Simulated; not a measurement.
# C₆H₁₈W: one molecule under many settings

Aim: run C₆H₁₈W under a spread of inputs, and see what each costs and gives.

Computed with an electronic-structure code, Gaussian basis. Level: the settings change from run to run.

1 further run of the same task is left out (it didn't finish).

### 1 The geometry

The structure was relaxed beforehand with PBE0-D4 in a triple-zeta def2 set. W takes a core potential in def2 sets; no spin-orbit term is included.

SMILES `[CH3][W]([CH3])([CH3])([CH3])([CH3])[CH3]`, 25 atoms, charge 0, spin multiplicity 1.

Atoms are counted from 1 here; the program's logs count them from 0.

Bond lengths: C1–W2 2.126 Å, C1–H8 1.090 Å, C1–H9 1.100 Å, C1–H10 1.094 Å, W2–C3 2.126 Å, W2–C4 2.178 Å, W2–C5 2.178 Å, W2–C6 2.126 Å, W2–C7 2.178 Å, C3–H11 1.100 Å, C3–H12 1.094 Å, C3–H13 1.090 Å, C4–H14 1.088 Å, C4–H15 1.095 Å, C4–H16 1.097 Å, C5–H17 1.097 Å, C5–H18 1.088 Å, C5–H19 1.095 Å and more. Angles: W2–C1–H8 116.4°, W2–C1–H9 104.4°, W2–C1–H10 110.8°, H8–C1–H9 108.5°, H8–C1–H10 108.6°, H9–C1–H10 107.8°, C1–W2–C3 95.0°, C1–W2–C4 76.3°, C1–W2–C5 134.7°, C1–W2–C6 95.0°, C1–W2–C7 129.6°, C3–W2–C4 129.6°, C3–W2–C5 76.3°, C3–W2–C6 95.0°, C3–W2–C7 134.7°, C4–W2–C5 76.1°, C4–W2–C6 134.7°, C4–W2–C7 76.1° and more.

### 2 r2SCAN50/def2-mTZVP

Options: unrestricted orbitals, D3(BJ) dispersion.

in.yaml reads:

```yaml
crystal:
  periodic: [false, false, false]
  atoms:
    - {symbol: C, position_ang: [0.830372, -1.257065, -1.651957]}
    - {symbol: W, position_ang: [0.186352, -0.059981, -0.016736]}
    - {symbol: C, position_ang: [1.105677, -1.268167, 1.472187]}
    - {symbol: C, position_ang: [-1.639125, -0.404838, -1.152793]}
    - {symbol: C, position_ang: [-1.352622, -0.253858, 1.511649]}
    - {symbol: C, position_ang: [1.794932, 1.324061, -0.153418]}
    - {symbol: C, position_ang: [-0.802317, 1.880257, -0.020047]}
    - {symbol: H, position_ang: [0.277034, -2.180576, -1.824966]}
    - {symbol: H, position_ang: [1.871332, -1.514328, -1.408631]}
    - {symbol: H, position_ang: [0.837763, -0.675777, -2.579062]}
    - {symbol: H, position_ang: [2.155546, -1.341957, 1.153886]}
    - {symbol: H, position_ang: [0.683384, -2.277695, 1.467617]}
    - {symbol: H, position_ang: [1.079550, -0.884933, 2.492692]}
    - {symbol: H, position_ang: [-2.526608, 0.134202, -0.829548]}
    - {symbol: H, position_ang: [-1.459652, -0.191547, -2.211320]}
    - {symbol: H, position_ang: [-1.832787, -1.481016, -1.059919]}
    - {symbol: H, position_ang: [-0.957642, 0.283892, 2.382919]}
    - {symbol: H, position_ang: [-2.333752, 0.150038, 1.273043]}
    - {symbol: H, position_ang: [-1.460440, -1.305992, 1.793727]}
    - {symbol: H, position_ang: [2.678378, 0.697722, -0.343693]}
    - {symbol: H, position_ang: [1.948028, 1.836622, 0.801211]}
    - {symbol: H, position_ang: [1.725129, 2.072936, -0.942914]}
    - {symbol: H, position_ang: [-1.875101, 1.883857, 0.158245]}
    - {symbol: H, position_ang: [-0.614411, 2.293522, -1.019142]}
    - {symbol: H, position_ang: [-0.319030, 2.540631, 0.706951]}
basis:
  gaussian: {orbitals: def2-mTZVP}
magnetization: {spin_polarized: true, initial_magnetization: 0}
hamiltonian: {xc: {name: r2SCAN50}, dispersion: d3bj}
output: {forces: true}
```

Run with:

```console
dft run in.yaml --threads 4 --pin off --events-out ev --progress --plain --max-ram 66560MiB --backend cpu
```

Standard output, cut to the lines that bear on the results:

```text
Warning: the engine holds no damping parameters fitted to this dispersion correction and functional, so the run takes those fitted to r2scan50 beside the three-body term, which d3bj leaves out (hamiltonian.dispersion, under Limitations)
Functional definition: r2SCAN50
  name "r2SCAN50"
  cite "Bursch, Neugebauer, Ehlert & Grimme, J. Chem. Phys. 156, 134105 (2022) doi:10.1063/5.0086040"
  cite "Furness, Kaplan, Ning, Perdew & Sun, J. Phys. Chem. Lett. 11, 8208 (2020) doi:10.1021/acs.jpclett.0c02405"
  cite "Furness, Kaplan, Ning, Perdew & Sun, J. Phys. Chem. Lett. 11, 9248 (2020) doi:10.1021/acs.jpclett.0c03077"
  parent r2scan
[...]
2114 factors; integrals over basis functions are off by at most 1.0e-3 eV
[...]
mean field -8333.06152796 eV, -306.2343628005 hartree, gradient 6.7e-5 eV, S^2 0.000000; 0 other end points of the search recorded, 0 dependent functions left out
[...]
reference -8333.06153889 eV, -306.2343632022 hartree; 34, 34 occupied and 170, 170 virtual orbitals, 2114 factors
Total energy: -8333.35641627 eV, -306.2451997462 hartree
Atom 0 at     0.830372    -1.257065    -1.651957 Å, force     0.129390    -0.057717    -0.053156 eV/Å
Atom 1 at     0.186352    -0.059981    -0.016736 Å, force    -0.437850     0.141625     0.042129 eV/Å
Atom 2 at     1.105677    -1.268167     1.472187 Å, force     0.131918    -0.072045     0.020643 eV/Å
Atom 3 at    -1.639125    -0.404838    -1.152793 Å, force    -0.048730    -0.073791    -0.082803 eV/Å
[...]
Atom 8 at     1.871332    -1.514328    -1.408631 Å, force    -0.280591     0.033183    -0.140706 eV/Å
Atom 9 at     0.837763    -0.675777    -2.579062 Å, force     0.017512    -0.185627     0.245355 eV/Å
Atom 10 at     2.155546    -1.341957     1.153886 Å, force    -0.275310    -0.031781     0.151248 eV/Å
Atom 11 at     0.683384    -2.277695     1.467617 Å, force     0.144533     0.271833     0.018585 eV/Å
Atom 12 at     1.079550    -0.884933     2.492692 Å, force     0.011869    -0.124168    -0.291833 eV/Å
Atom 13 at    -2.526608     0.134202    -0.829548 Å, force     0.281954    -0.178570    -0.116569 eV/Å
Atom 14 at    -1.459652    -0.191547    -2.211320 Å, force    -0.088567    -0.078253     0.295968 eV/Å
Atom 15 at    -1.832787    -1.481016    -1.059919 Å, force     0.005673     0.306154    -0.057017 eV/Å
Atom 16 at    -0.957642     0.283892     2.382919 Å, force    -0.158323    -0.161700    -0.214194 eV/Å
Atom 17 at    -2.333752     0.150038     1.273043 Å, force     0.313052    -0.137286     0.088972 eV/Å
Atom 18 at    -1.460440    -1.305992     1.793727 Å, force     0.006630     0.314738    -0.049254 eV/Å
Atom 19 at     2.678378     0.697722    -0.343693 Å, force    -0.195696     0.241123     0.056677 eV/Å
Atom 20 at     1.948028     1.836622     0.801211 Å, force    -0.012815    -0.134461    -0.277245 eV/Å
Atom 21 at     1.725129     2.072936    -0.942914 Å, force     0.031188    -0.210320     0.235597 eV/Å
Atom 22 at    -1.875101     1.883857     0.158245 Å, force     0.348155     0.012570    -0.056564 eV/Å
Atom 23 at    -0.614411     2.293522    -1.019142 Å, force    -0.083364    -0.068460     0.292103 eV/Å
Atom 24 at    -0.319030     2.540631     0.706951 Å, force    -0.161501    -0.158392    -0.224892 eV/Å
Dipole moment:     0.269365    -0.086708    -0.024049 e Å
```

Wall time 15 s (4 threads of AMD EPYC 7R13, shared host); peak memory 1.1 GiB.

Largest force 0.462 eV/Å, dipole 1.36 D, ⟨S²⟩ 0.000.

### 3 wB97X/x2c-TZVPPall

Options: charge -1, multiplicity 2.

Changes to in.yaml since step 2:

```diff
@@ -29,5 +29,6 @@
 basis:
-  gaussian: {orbitals: def2-mTZVP}
-magnetization: {spin_polarized: true, initial_magnetization: 0}
-hamiltonian: {xc: {name: r2SCAN50}, dispersion: d3bj}
+  gaussian: {orbitals: x2c-TZVPPall}
+total_charge: -1
+magnetization: {spin_polarized: true, initial_magnetization: 1}
+hamiltonian: {xc: {name: wB97X}}
 output: {forces: true}
```

Run with:

```console
dft run in.yaml --threads 4 --pin off --events-out ev --progress --plain --max-ram 66560MiB --backend cuda --devices 0, --max-vram 37GiB
```

Standard output, cut to the lines that bear on the results:

```text
Functional definition: wB97X
  name "wB97X"
  cite "Chai & Head-Gordon, J. Chem. Phys. 128, 084106 (2008) doi:10.1063/1.2834918"
  cite "Becke, J. Chem. Phys. 107, 8554 (1997) doi:10.1063/1.475007"
[...]
  # The coefficients of nought are those of the uniform gas.
[...]
      + exact_x_lr(omega)
[...]
      + integral(e_c_pw_opposite_spin*poly(b97_u_opposite, 1, cos1, cos2, cos3, cos4))
3046 factors; their error is unknown
709 factors; integrals over basis functions are off by at most 4.5e-6 eV
[...]
mean field -445886.33317961 eV, -16386.0205117389 hartree, gradient 3.2e-5 eV, S^2 0.754454; 4 other end points of the search recorded, 0 dependent functions left out
[...]
reference -445886.33312011 eV, -16386.0205095523 hartree; 65, 64 occupied and 470, 471 virtual orbitals, 3046 factors
Total energy: -445886.33312011 eV, -16386.0205095523 hartree
Relativity: scalar
[...]
Atom 15 at    -1.832787    -1.481016    -1.059919 Å, force    -0.142036    -0.044998    -0.143813 eV/Å
Atom 16 at    -0.957642     0.283892     2.382919 Å, force    -0.118041    -0.056412     0.159954 eV/Å
Atom 17 at    -2.333752     0.150038     1.273043 Å, force    -0.062096     0.030615    -0.036993 eV/Å
Atom 18 at    -1.460440    -1.305992     1.793727 Å, force    -0.110263    -0.030713     0.205604 eV/Å
Atom 19 at     2.678378     0.697722    -0.343693 Å, force     0.313830     0.300316    -0.011144 eV/Å
Atom 20 at     1.948028     1.836622     0.801211 Å, force    -0.020143     0.049943    -0.005229 eV/Å
Atom 21 at     1.725129     2.072936    -0.942914 Å, force    -0.060100     0.094250     0.025325 eV/Å
Atom 22 at    -1.875101     1.883857     0.158245 Å, force    -0.074174    -0.020615     0.017474 eV/Å
Atom 23 at    -0.614411     2.293522    -1.019142 Å, force    -0.048647     0.200879     0.011209 eV/Å
Atom 24 at    -0.319030     2.540631     0.706951 Å, force    -0.048748     0.227503    -0.034272 eV/Å
Dipole moment:     0.213924    -0.068866    -0.019156 e Å
```

It took 32 s on 1 × H100 (card shared with other runs) with 4 threads of AMD EPYC 7R13, shared host; peak host memory 1.9 GiB.

Largest force 3.958 eV/Å, ⟨S²⟩ 0.754.

### 4 revPBE0/def2-mTZVP

This run has density fitting with def2-universal-jkfit, D3(BJ) with three-body dispersion.

Changes to in.yaml since step 3:

```diff
@@ -29,6 +29,4 @@
 basis:
-  gaussian: {orbitals: x2c-TZVPPall}
-total_charge: -1
-magnetization: {spin_polarized: true, initial_magnetization: 1}
-hamiltonian: {xc: {name: wB97X}}
+  gaussian: {orbitals: def2-mTZVP, fitting: {mean_field: def2-universal-jkfit}}
+hamiltonian: {xc: {name: revPBE0}, dispersion: d3bjatm}
 output: {forces: true}
```

Run with:

```console
dft run in.yaml --threads 4 --pin off --events-out ev --progress --plain --max-ram 66560MiB --backend cpu
```

Standard output, cut to the lines that bear on the results:

```text
Functional definition: revPBE0
  name "revPBE0"
  cite "Zhang & Yang, Phys. Rev. Lett. 80, 890 (1998) doi:10.1103/PhysRevLett.80.890"
  cite "Adamo & Barone, J. Chem. Phys. 110, 6158 (1999) doi:10.1063/1.478522"
  cite "Perdew, Burke & Ernzerhof, Phys. Rev. Lett. 77, 3865 (1996) doi:10.1103/PhysRevLett.77.3865"
[...]
1001 factors; integrals over basis functions are off by at most 3.3e-1 eV
[...]
mean field -8338.49654904 eV, -306.4340961412 hartree, gradient 2.4e-5 eV, S^2 0.000000; 0 other end points of the search recorded, 0 dependent functions left out
[...]
reference -8338.49660369 eV, -306.4340981495 hartree; 34, 34 occupied and 170, 170 virtual orbitals, 1001 factors
Total energy: -8340.04593612 eV, -306.4910350661 hartree
Atom 0 at     0.830372    -1.257065    -1.651957 Å, force     0.024978    -0.032256    -0.056420 eV/Å
[...]
Atom 15 at    -1.832787    -1.481016    -1.059919 Å, force    -0.034250     0.013300    -0.010315 eV/Å
Atom 16 at    -0.957642     0.283892     2.382919 Å, force    -0.037019    -0.001525     0.007383 eV/Å
Atom 17 at    -2.333752     0.150038     1.273043 Å, force     0.015551    -0.022618     0.033128 eV/Å
Atom 18 at    -1.460440    -1.305992     1.793727 Å, force    -0.023948     0.014590     0.008635 eV/Å
Atom 19 at     2.678378     0.697722    -0.343693 Å, force     0.024818     0.038000    -0.001098 eV/Å
Atom 20 at     1.948028     1.836622     0.801211 Å, force     0.028507     0.009063    -0.011616 eV/Å
Atom 21 at     1.725129     2.072936    -0.942914 Å, force     0.021984     0.002193     0.005846 eV/Å
Atom 22 at    -1.875101     1.883857     0.158245 Å, force     0.029253     0.030676    -0.004498 eV/Å
Atom 23 at    -0.614411     2.293522    -1.019142 Å, force    -0.029661     0.020542     0.011649 eV/Å
Atom 24 at    -0.319030     2.540631     0.706951 Å, force    -0.026756     0.010595    -0.006524 eV/Å
Dipole moment:     0.279908    -0.090102    -0.024990 e Å
```

Wall time 4 s (4 threads of AMD EPYC 7R13, shared host).

Largest force 0.075 eV/Å, dipole 1.42 D.

### 5 r2SCAN50/def2-TZVP

This run has atoms shaken by 0.08 Å, D4 dispersion.

in.yaml reads:

```yaml
crystal:
  periodic: [false, false, false]
  atoms:
    - {symbol: C, position_ang: [0.903368, -1.172715, -1.735146]}
    - {symbol: W, position_ang: [0.288516, -0.107273, 0.032817]}
    - {symbol: C, position_ang: [1.080636, -1.207157, 1.517999]}
    - {symbol: C, position_ang: [-1.570806, -0.347200, -1.151224]}
    - {symbol: C, position_ang: [-1.368344, -0.293936, 1.454843]}
    - {symbol: C, position_ang: [1.728027, 1.342910, -0.136390]}
    - {symbol: C, position_ang: [-0.753747, 1.956923, -0.023202]}
    - {symbol: H, position_ang: [0.242055, -2.146059, -1.857423]}
    - {symbol: H, position_ang: [1.772452, -1.489287, -1.540749]}
    - {symbol: H, position_ang: [0.643226, -0.625624, -2.662728]}
    - {symbol: H, position_ang: [2.154813, -1.340826, 1.122378]}
    - {symbol: H, position_ang: [0.608604, -2.220850, 1.249641]}
    - {symbol: H, position_ang: [1.222268, -1.009082, 2.555797]}
    - {symbol: H, position_ang: [-2.655547, 0.097781, -0.737789]}
    - {symbol: H, position_ang: [-1.369146, -0.129526, -2.144584]}
    - {symbol: H, position_ang: [-1.840903, -1.508767, -1.143114]}
    - {symbol: H, position_ang: [-1.050303, 0.308523, 2.421852]}
    - {symbol: H, position_ang: [-2.388110, -0.006752, 1.239780]}
    - {symbol: H, position_ang: [-1.576289, -1.250277, 1.743228]}
    - {symbol: H, position_ang: [2.515696, 0.728434, -0.396360]}
    - {symbol: H, position_ang: [1.944029, 1.800409, 0.810331]}
    - {symbol: H, position_ang: [1.797355, 2.088679, -0.910526]}
    - {symbol: H, position_ang: [-1.857188, 1.998403, 0.234343]}
    - {symbol: H, position_ang: [-0.603866, 2.388846, -0.960234]}
    - {symbol: H, position_ang: [-0.085629, 2.680719, 0.796299]}
basis:
  gaussian: {orbitals: def2-TZVP}
hamiltonian: {xc: {name: r2SCAN50}, dispersion: d4}
```

Run with:

```console
dft run in.yaml --threads 4 --pin off --events-out ev --progress --plain --max-ram 66560MiB --backend cuda --devices 0, --max-vram 37GiB
```

Standard output, cut to the lines that bear on the results:

```text
Functional definition: r2SCAN50
  name "r2SCAN50"
  cite "Bursch, Neugebauer, Ehlert & Grimme, J. Chem. Phys. 156, 134105 (2022) doi:10.1063/5.0086040"
  cite "Furness, Kaplan, Ning, Perdew & Sun, J. Phys. Chem. Lett. 11, 8208 (2020) doi:10.1021/acs.jpclett.0c02405"
  cite "Furness, Kaplan, Ning, Perdew & Sun, J. Phys. Chem. Lett. 11, 9248 (2020) doi:10.1021/acs.jpclett.0c03077"
  parent r2scan
[...]
2581 factors; their error is unknown
[...]
mean field -8331.57976454 eV, -306.1799089992 hartree, gradient 1.3e-5 eV, S^2 0.000000; 0 other end points of the search recorded, 0 dependent functions left out
reference -8331.57977407 eV, -306.1799093496 hartree; 34, 34 occupied and 300, 300 virtual orbitals, 2581 factors
Total energy: -8331.82471275 eV, -306.1889106800 hartree
```

Wall time 7.5 s (1 × H100 (card shared with other runs) with 4 threads of AMD EPYC 7R13, shared host); peak host memory 0.95 GiB.

### 6 MP2/def2-TZVPD

Set apart from the defaults: unrestricted orbitals, high accuracy.

in.yaml reads:

```yaml
crystal:
  periodic: [false, false, false]
  atoms:
    - {symbol: C, position_ang: [0.830372, -1.257065, -1.651957]}
    - {symbol: W, position_ang: [0.186352, -0.059981, -0.016736]}
    - {symbol: C, position_ang: [1.105677, -1.268167, 1.472187]}
    - {symbol: C, position_ang: [-1.639125, -0.404838, -1.152793]}
    - {symbol: C, position_ang: [-1.352622, -0.253858, 1.511649]}
    - {symbol: C, position_ang: [1.794932, 1.324061, -0.153418]}
    - {symbol: C, position_ang: [-0.802317, 1.880257, -0.020047]}
    - {symbol: H, position_ang: [0.277034, -2.180576, -1.824966]}
    - {symbol: H, position_ang: [1.871332, -1.514328, -1.408631]}
    - {symbol: H, position_ang: [0.837763, -0.675777, -2.579062]}
    - {symbol: H, position_ang: [2.155546, -1.341957, 1.153886]}
    - {symbol: H, position_ang: [0.683384, -2.277695, 1.467617]}
    - {symbol: H, position_ang: [1.079550, -0.884933, 2.492692]}
    - {symbol: H, position_ang: [-2.526608, 0.134202, -0.829548]}
    - {symbol: H, position_ang: [-1.459652, -0.191547, -2.211320]}
    - {symbol: H, position_ang: [-1.832787, -1.481016, -1.059919]}
    - {symbol: H, position_ang: [-0.957642, 0.283892, 2.382919]}
    - {symbol: H, position_ang: [-2.333752, 0.150038, 1.273043]}
    - {symbol: H, position_ang: [-1.460440, -1.305992, 1.793727]}
    - {symbol: H, position_ang: [2.678378, 0.697722, -0.343693]}
    - {symbol: H, position_ang: [1.948028, 1.836622, 0.801211]}
    - {symbol: H, position_ang: [1.725129, 2.072936, -0.942914]}
    - {symbol: H, position_ang: [-1.875101, 1.883857, 0.158245]}
    - {symbol: H, position_ang: [-0.614411, 2.293522, -1.019142]}
    - {symbol: H, position_ang: [-0.319030, 2.540631, 0.706951]}
basis:
  gaussian: {orbitals: def2-TZVPD}
magnetization: {spin_polarized: true, initial_magnetization: 0}
hamiltonian: {xc: {name: HF}}
correlation: {method: mp2}
accuracy: high
output: {forces: true}
```

Launched as before.

Standard output, cut to the lines that bear on the results:

```text
Functional definition: HF
  name "HF"
  cite "Fock, Z. Phys. 61, 126 (1930) doi:10.1007/BF01340294"
  parent pbe
[...]
7359 factors; integrals over basis functions are off by at most 1.2e-8 eV
[...]
mean field -8272.83127462 eV, -304.0209418158 hartree, gradient 6.6e-8 eV, S^2 0.000000; 0 other end points of the search recorded, 0 dependent functions left out
6 core orbitals not correlated: weight in the atoms' cores, before any rotation towards them, 1.000 or more for the frozen orbitals, at most 0.000 for the correlated occupied ones
reference -8272.83127462 eV, -304.0209418158 hartree; 28, 28 occupied and 393, 393 virtual orbitals, 7359 factors
second order -42.07762302 eV of doubles, -0.00000000 eV of singles
[...]
Total energy: -8314.90889764 eV, -305.5672659406 hartree
Atom 0 at     0.830372    -1.257065    -1.651957 Å, force    -0.105058     0.002341    -0.032100 eV/Å
[...]
Atom 15 at    -1.832787    -1.481016    -1.059919 Å, force     0.043898    -0.068884     0.047426 eV/Å
Atom 16 at    -0.957642     0.283892     2.382919 Å, force     0.079518     0.049663     0.013580 eV/Å
Atom 17 at    -2.333752     0.150038     1.273043 Å, force    -0.050605     0.019823    -0.011423 eV/Å
Atom 18 at    -1.460440    -1.305992     1.793727 Å, force     0.026612    -0.066973    -0.024110 eV/Å
Atom 19 at     2.678378     0.697722    -0.343693 Å, force    -0.016560    -0.084125    -0.006820 eV/Å
Atom 20 at     1.948028     1.836622     0.801211 Å, force    -0.018019     0.004142     0.057540 eV/Å
Atom 21 at     1.725129     2.072936    -0.942914 Å, force    -0.016110     0.024713    -0.042177 eV/Å
Atom 22 at    -1.875101     1.883857     0.158245 Å, force    -0.055155     0.001108     0.009484 eV/Å
Atom 23 at    -0.614411     2.293522    -1.019142 Å, force     0.044097    -0.034541    -0.076201 eV/Å
Atom 24 at    -0.319030     2.540631     0.706951 Å, force     0.052977    -0.006548     0.053808 eV/Å
Dipole moment:     0.291272    -0.093757    -0.026006 e Å
```

It took 32 s on 1 × H100 (card shared with other runs) with 4 threads of AMD EPYC 7R13, shared host; peak host memory 4.3 GiB.

Largest force 0.598 eV/Å, dipole 1.48 D, ⟨S²⟩ 0.000.

### 7 CAM-B3LYP/def2-TZVPD

Set apart from the defaults: charge +1, multiplicity 2, coordinates scaled by 1.05.

in.yaml reads:

```yaml
crystal:
  periodic: [false, false, false]
  atoms:
    - {symbol: C, position_ang: [0.871891, -1.319918, -1.734555]}
    - {symbol: W, position_ang: [0.195670, -0.062980, -0.017573]}
    - {symbol: C, position_ang: [1.160960, -1.331575, 1.545796]}
    - {symbol: C, position_ang: [-1.721082, -0.425080, -1.210433]}
    - {symbol: C, position_ang: [-1.420253, -0.266550, 1.587232]}
    - {symbol: C, position_ang: [1.884679, 1.390264, -0.161089]}
    - {symbol: C, position_ang: [-0.842432, 1.974269, -0.021050]}
    - {symbol: H, position_ang: [0.290885, -2.289605, -1.916214]}
    - {symbol: H, position_ang: [1.964898, -1.590045, -1.479063]}
    - {symbol: H, position_ang: [0.879651, -0.709566, -2.708015]}
    - {symbol: H, position_ang: [2.263323, -1.409055, 1.211581]}
    - {symbol: H, position_ang: [0.717554, -2.391580, 1.540998]}
    - {symbol: H, position_ang: [1.133527, -0.929179, 2.617327]}
    - {symbol: H, position_ang: [-2.652938, 0.140912, -0.871026]}
    - {symbol: H, position_ang: [-1.532634, -0.201124, -2.321886]}
    - {symbol: H, position_ang: [-1.924427, -1.555067, -1.112915]}
    - {symbol: H, position_ang: [-1.005524, 0.298086, 2.502064]}
    - {symbol: H, position_ang: [-2.450439, 0.157540, 1.336695]}
    - {symbol: H, position_ang: [-1.533462, -1.371292, 1.883414]}
    - {symbol: H, position_ang: [2.812297, 0.732608, -0.360877]}
    - {symbol: H, position_ang: [2.045430, 1.928454, 0.841272]}
    - {symbol: H, position_ang: [1.811385, 2.176582, -0.990060]}
    - {symbol: H, position_ang: [-1.968857, 1.978050, 0.166157]}
    - {symbol: H, position_ang: [-0.645131, 2.408198, -1.070099]}
    - {symbol: H, position_ang: [-0.334981, 2.667663, 0.742298]}
basis:
  gaussian: {orbitals: def2-TZVPD}
total_charge: 1
magnetization: {spin_polarized: true, initial_magnetization: 1}
hamiltonian: {xc: {name: CAM-B3LYP}}
```

The command is unchanged.

Standard output, cut to the lines that bear on the results:

```text
Functional definition: CAM-B3LYP
  name "CAM-B3LYP"
  cite "Yanai, Tew & Handy, Chem. Phys. Lett. 393, 51 (2004) doi:10.1016/j.cplett.2004.06.011"
  cite "Iikura, Tsuneda, Yanai & Hirao, J. Chem. Phys. 115, 3540 (2001) doi:10.1063/1.1383587"
  cite "Becke, Phys. Rev. A 38, 3098 (1988) doi:10.1103/PhysRevA.38.3098"
  cite "Lee, Yang & Parr, Phys. Rev. B 37, 785 (1988) doi:10.1103/PhysRevB.37.785"
  cite "Vosko, Wilk & Nusair, Can. J. Phys. 58, 1200 (1980) doi:10.1139/p80-159"
[...]
  # Exact exchange under (alpha + beta erf(omega r))/r, Becke's under what is left of 1/r.
[...]
2355 factors; their error is unknown
1162 factors; integrals over basis functions are off by at most 1.4e-6 eV
[...]
mean field -8326.41080129 eV, -305.9899531035 hartree, gradient 2.2e-5 eV, S^2 0.785641; 6 other end points of the search recorded, 0 dependent functions left out
reference -8326.41100069 eV, -305.9899604312 hartree; 34, 33 occupied and 393, 394 virtual orbitals, 2355 factors
Total energy: -8326.41100069 eV, -305.9899604312 hartree
```

It took 22 s on 1 × H100 (card shared with other runs) with 4 threads of AMD EPYC 7R13, shared host; peak host memory 1.1 GiB.

⟨S²⟩ 0.786.

(Continued in part 2 of 2.)
